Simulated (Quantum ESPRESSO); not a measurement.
# Si (I4_1/amd) in Quantum ESPRESSO: further runs, part 2 of 2

Quantum ESPRESSO 7.5. Earlier steps stand in the parts before.

## 3. Phonons, LDA

Contents of pw.in:

```
&CONTROL
  calculation = 'scf'
  prefix = 'pwscf'
  outdir = './tmp'
  pseudo_dir = './pseudo'
  tprnfor = .true.
  tstress = .true.
  disk_io = 'low'
/
&SYSTEM
  ibrav = 0
  celldm(1) = 8
  nat = 2
  ntyp = 1
  ecutwfc = 45
  ecutrho = 360
  nbnd = 9
  occupations = 'smearing'
  smearing = 'mv'
  degauss = 0.01469973
/
&ELECTRONS
  conv_thr = 4d-10
  electron_maxstep = 120
  mixing_beta = 0.5
/
ATOMIC_SPECIES
Si    28.0850 si_lda_v1.uspp.F.UPF
CELL_PARAMETERS alat
 -0.5601555243785   0.5601555243785   0.3139934417319
  0.5601555243785  -0.5601555243785   0.3139934417319
  0.5601555243785   0.5601555243785  -0.3139934417319
ATOMIC_POSITIONS crystal
Si     0.5000000000    0.5000000000    0.0000000000
Si     0.2500000000    0.7500000000    0.5000000000
K_POINTS automatic
11 11 11 0 0 0
```

Contents of scf2.in:

```
&CONTROL
  calculation = 'scf'
  prefix = 'pwscf'
  outdir = './tmp'
  pseudo_dir = './pseudo'
  tprnfor = .true.
  tstress = .true.
  disk_io = 'low'
/
&SYSTEM
  ibrav = 0
  celldm(1) = 8
  nat = 2
  ntyp = 1
  ecutwfc = 45
  ecutrho = 360
  nbnd = 9
  occupations = 'smearing'
  smearing = 'mv'
  degauss = 0.01469973
/
&ELECTRONS
  conv_thr = 1d-13
  electron_maxstep = 120
  mixing_beta = 0.5
  startingpot = 'file'
  startingwfc = 'file'
/
ATOMIC_SPECIES
Si    28.0850 si_lda_v1.uspp.F.UPF
CELL_PARAMETERS alat
 -0.5601555243785   0.5601555243785   0.3139934417319
  0.5601555243785  -0.5601555243785   0.3139934417319
  0.5601555243785   0.5601555243785  -0.3139934417319
ATOMIC_POSITIONS crystal
Si     0.5000000000    0.5000000000    0.0000000000
Si     0.2500000000    0.7500000000    0.5000000000
K_POINTS automatic
11 11 11 0 0 0
```

Contents of ph.in:

```
phonons of Si
&INPUTPH
  prefix = 'pwscf'
  outdir = './tmp'
  tr2_ph = 1d-18
  fildyn = 'dyn'
  niter_ph = 90
  alpha_mix(1) = 0.4
/
0.4463046228 0.4463046228 0.7961949734
```

Potentials or basis: GBRV 1.5 LDA.

Command:

```bash
> OMP_NUM_THREADS=1 mpirun -n 4 pw.x -nk 4 -in pw.in > pw.out
> OMP_NUM_THREADS=1 mpirun -n 4 pw.x -nk 4 -in scf2.in > scf2.out
> OMP_NUM_THREADS=1 mpirun -n 4 ph.x -nk 4 -in ph.in > ph.out
```

pw.out:

```text
This program is part of the open-source Quantum ESPRESSO suite
     for quantum simulation of materials; please cite
[... 6 lines left out ...]
     using ibrav=0 with symmetry is DISCOURAGED, use correct ibrav instead

     K-points division:     npool     =       4
     Subspace diagonalization in iterative solution of the eigenvalue problem:
     a serial algorithm will be used

     G-vector sticks info
     --------------------
     sticks:   dense  smooth     PW     G-vecs:    dense   smooth      PW
     Sum         913     453    161                23295     8211    1663

     Using Slab Decomposition

     bravais-lattice index     =            0
     lattice parameter (alat)  =       8.0000  a.u.
     unit-cell volume          =     201.7752 (a.u.)^3
     number of atoms/cell      =            2
     number of atomic types    =            1
     number of electrons       =         8.00
     number of Kohn-Sham states=            9
     kinetic-energy cutoff     =      45.0000  Ry
     charge density cutoff     =     360.0000  Ry
     scf convergence threshold =      4.0E-10
     mixing beta               =       0.5000
     number of iterations used =            8  plain     mixing
     Exchange-correlation= SLA  PZ   NOGX NOGC
                           (   1   1   0   0   0   0   0)

     celldm(1)=   8.000000  celldm(2)=   0.000000  celldm(3)=   0.000000
     celldm(4)=   0.000000  celldm(5)=   0.000000  celldm(6)=   0.000000

     crystal axes: (cart. coord. in units of alat)
               a(1) = (  -0.560156   0.560156   0.313993 )
               a(2) = (   0.560156  -0.560156   0.313993 )
               a(3) = (   0.560156   0.560156  -0.313993 )

     reciprocal axes: (cart. coord. in units 2 pi/alat)
               b(1) = (  0.000000  0.892609  1.592390 )
               b(2) = (  0.892609  0.000000  1.592390 )
               b(3) = (  0.892609  0.892609  0.000000 )

     PseudoPot. # 1 for Si read from file:
     si_lda_v1.uspp.F.UPF
     Pseudo is Ultrasoft + core correction, Zval =  4.0
     Generated by new atomic code, or converted to UPF format
     Using radial grid of  899 points,  6 beta functions with:
                l(1) =   0
                l(2) =   0
                l(3) =   1
                l(4) =   1
                l(5) =   2
                l(6) =   2
     Q(r) pseudized with  8 coefficients,  rinner =    0.900   0.900   0.900
                                                       0.900   0.900

     atomic species   valence    mass     pseudopotential
     Si                4.00    28.08500     Si( 1.00)

     16 Sym. Ops., with inversion, found ( 8 have fractional translation)

   Cartesian axes

     site n.     atom                  positions (alat units)
         1        Si     tau(   1) = (   0.0000000   0.0000000   0.3139934  )
         2        Si     tau(   2) = (   0.5601555   0.0000000   0.1569967  )

     number of k points=   126  Marzari-Vanderbilt smearing, width (Ry)=  0.0147

     Number of k-points >= 100: set verbosity='high' to print them.

     Dense  grid:    23295 G-vectors     FFT dimensions: (  48,  48,  48)

     Smooth grid:     8211 G-vectors     FFT dimensions: (  32,  32,  30)

     Initial potential from superposition of free atoms

     starting charge       7.9988, renormalised to       8.0000
     Starting wfcs are    8 randomized atomic wfcs +    1 random wfcs

     Self-consistent Calculation

     iteration #  1     ecut=    45.00 Ry     beta= 0.50
     Davidson diagonalization with overlap
     ethr =  1.00E-02,  avg # of iterations =  6.0

     Threshold (ethr) on eigenvalues was too large:
     Diagonalizing with lowered threshold

     Davidson diagonalization with overlap
     ethr =  1.42E-04,  avg # of iterations =  3.3

     total energy              =     -19.22907921 Ry
     estimated scf accuracy    <       0.01158734 Ry

     iteration #  2     ecut=    45.00 Ry     beta= 0.50
     Davidson diagonalization with overlap
     ethr =  1.45E-04,  avg # of iterations =  1.0

     total energy              =     -19.22885772 Ry
     estimated scf accuracy    <       0.00256793 Ry

     iteration #  3     ecut=    45.00 Ry     beta= 0.50
     Davidson diagonalization with overlap
     ethr =  3.21E-05,  avg # of iterations =  1.3

     total energy              =     -19.22894039 Ry
     estimated scf accuracy    <       0.00001831 Ry

     iteration #  4     ecut=    45.00 Ry     beta= 0.50
     Davidson diagonalization with overlap
     ethr =  2.29E-07,  avg # of iterations =  5.1

     total energy              =     -19.22898242 Ry
     estimated scf accuracy    <       0.00000002 Ry

     iteration #  5     ecut=    45.00 Ry     beta= 0.50
     Davidson diagonalization with overlap
     ethr =  1.88E-10,  avg # of iterations =  3.9

     total energy              =     -19.22898253 Ry
     estimated scf accuracy    <          1.9E-09 Ry

     iteration #  6     ecut=    45.00 Ry     beta= 0.50
     Davidson diagonalization with overlap
     ethr =  2.41E-11,  avg # of iterations =  1.3

     End of self-consistent calculation

     Number of k-points >= 100: set verbosity='high' to print the bands.

     the Fermi energy is     9.6896 ev

!    total energy              =     -19.22898253 Ry
     estimated scf accuracy    <          2.4E-11 Ry
     smearing contrib. (-TS)   =      -0.00006554 Ry
     internal energy E=F+TS    =     -19.22891699 Ry

     The total energy is F=E-TS. E is the sum of the following terms:
     one-electron contribution =       8.94399720 Ry
     hartree contribution      =       0.19055842 Ry
     xc contribution           =      -8.71928906 Ry
     ewald contribution        =     -19.64418355 Ry

     convergence has been achieved in   6 iterations

     Forces acting on atoms (cartesian axes, Ry/au):

     atom    1 type  1   force =    -0.00000000    0.00000000    0.00000000
     atom    2 type  1   force =     0.00000000    0.00000000    0.00000000

     Total force =     0.000000     Total SCF correction =     0.000000

     Computing stress (Cartesian axis) and pressure

          total   stress  (Ry/bohr**3)                   (kbar)     P=       -9.17
  -0.00003548  -0.00000000  -0.00000000           -5.22       -0.00       -0.00
  -0.00000000  -0.00003548   0.00000000           -0.00       -5.22        0.00
   0.00000000   0.00000000  -0.00011597            0.00        0.00      -17.06

=------------------------------------------------------------------------------=
   JOB DONE.
=------------------------------------------------------------------------------=
```

Wall time 60 s (4 MPI ranks of Intel Xeon 6975P-C (Granite Rapids), shared host); peak memory 0.4 GiB.

Results:

* Free energy: -261.6236 eV
* Pressure after relaxing: -0.9 GPa
* Band gap on the k mesh: none (metal or under the smearing width)
* Highest phonon frequency at the q point run: 320 cm⁻¹

Levels at points of the mesh, in eV from the Fermi level:
```
           k point  band 2  band 3  band 4  band 5  band 6  band 7
(0.00, 0.00, 0.00)   -2.43   -2.43   -1.80    1.59    7.50    8.99
```

Phonon frequencies in cm⁻¹ (negative: imaginary):
| q point | frequencies |
| --- | --- |
| (0.250, 0.250, 0.250) | 120 120 263 263 320 320 |

Caveat: the q point doesn't lie on the k mesh, which can shift a metal's frequencies strongly unless the mesh is converged.

## 4. Phonons, LDA

pw.in is that of step 3.

scf2.in is that of step 3.

Edit ph.in of step 3 so:

```diff
@@ -9,2 +9,2 @@
 /
-0.4463046228 0.4463046228 0.7961949734
+0.4463046228 0.4463046228 0.0000000000
```

Potentials or basis: GBRV 1.5 LDA.

Command:

```bash
> OMP_NUM_THREADS=1 mpirun -n 4 pw.x -nk 4 -in pw.in > pw.out
> OMP_NUM_THREADS=1 mpirun -n 4 pw.x -nk 4 -in scf2.in > scf2.out
> OMP_NUM_THREADS=1 mpirun -n 4 ph.x -nk 4 -in ph.in > ph.out
```

pw.out:

```text
This program is part of the open-source Quantum ESPRESSO suite
     for quantum simulation of materials; please cite
[... 6 lines left out ...]
     using ibrav=0 with symmetry is DISCOURAGED, use correct ibrav instead

     K-points division:     npool     =       4
     Subspace diagonalization in iterative solution of the eigenvalue problem:
     a serial algorithm will be used

     G-vector sticks info
     --------------------
     sticks:   dense  smooth     PW     G-vecs:    dense   smooth      PW
     Sum         913     453    161                23295     8211    1663

     Using Slab Decomposition

     bravais-lattice index     =            0
     lattice parameter (alat)  =       8.0000  a.u.
     unit-cell volume          =     201.7752 (a.u.)^3
     number of atoms/cell      =            2
[... 67 lines left out ...]

     Threshold (ethr) on eigenvalues was too large:
     Diagonalizing with lowered threshold

     Davidson diagonalization with overlap
     ethr =  1.42E-04,  avg # of iterations =  3.3

     total energy              =     -19.22907921 Ry
     estimated scf accuracy    <       0.01158734 Ry
[... 29 lines left out ...]
     iteration #  6     ecut=    45.00 Ry     beta= 0.50
     Davidson diagonalization with overlap
     ethr =  2.41E-11,  avg # of iterations =  1.3

     End of self-consistent calculation

     Number of k-points >= 100: set verbosity='high' to print the bands.

     the Fermi energy is     9.6896 ev

!    total energy              =     -19.22898253 Ry
     estimated scf accuracy    <          2.4E-11 Ry
     smearing contrib. (-TS)   =      -0.00006554 Ry
     internal energy E=F+TS    =     -19.22891699 Ry

     The total energy is F=E-TS. E is the sum of the following terms:
     one-electron contribution =       8.94399720 Ry
     hartree contribution      =       0.19055842 Ry
     xc contribution           =      -8.71928906 Ry
     ewald contribution        =     -19.64418355 Ry

     convergence has been achieved in   6 iterations

     Forces acting on atoms (cartesian axes, Ry/au):

     atom    1 type  1   force =     0.00000000    0.00000000    0.00000000
     atom    2 type  1   force =    -0.00000000   -0.00000000    0.00000000

     Total force =     0.000000     Total SCF correction =     0.000000

     Computing stress (Cartesian axis) and pressure

          total   stress  (Ry/bohr**3)                   (kbar)     P=       -9.17
  -0.00003548   0.00000000   0.00000000           -5.22        0.00        0.00
  -0.00000000  -0.00003548   0.00000000           -0.00       -5.22        0.00
   0.00000000   0.00000000  -0.00011597            0.00        0.00      -17.06

=------------------------------------------------------------------------------=
   JOB DONE.
=------------------------------------------------------------------------------=
```

ph.out:

```text
This program is part of the open-source Quantum ESPRESSO suite
     for quantum simulation of materials; please cite
         "P. Giannozzi et al., J. Phys.:Condens. Matter 21 395502 (2009);
         "P. Giannozzi et al., J. Phys.:Condens. Matter 29 465901 (2017);
         "P. Giannozzi et al., J. Chem. Phys. 152 154105 (2020);
     in publications or presentations arising from this work. More details at

[... 312 lines left out ...]

     INITIALIZATION:

     DYNAMICAL MATRIX:

      Additional routines

=------------------------------------------------------------------------------=
   JOB DONE.
=------------------------------------------------------------------------------=
```

Run time: 65 s. Hardware: 4 MPI ranks of Intel Xeon 6975P-C (Granite Rapids), shared host; peak memory 0.4 GiB.

Results:

- Free energy: -261.6236 eV
- Pressure after relaxing: -0.9 GPa
- Band gap on the k mesh: none (metal or under the smearing width)
- Highest phonon frequency at the q point run: 305 cm⁻¹

Phonon frequencies in cm⁻¹ (negative: imaginary):
```csv
q point,frequencies
"(0.000, 0.000, 0.500)",98 98 278 278 305 305
```

Caveat: the q point doesn't lie on the k mesh, which can shift a metal's frequencies strongly unless the mesh is converged.
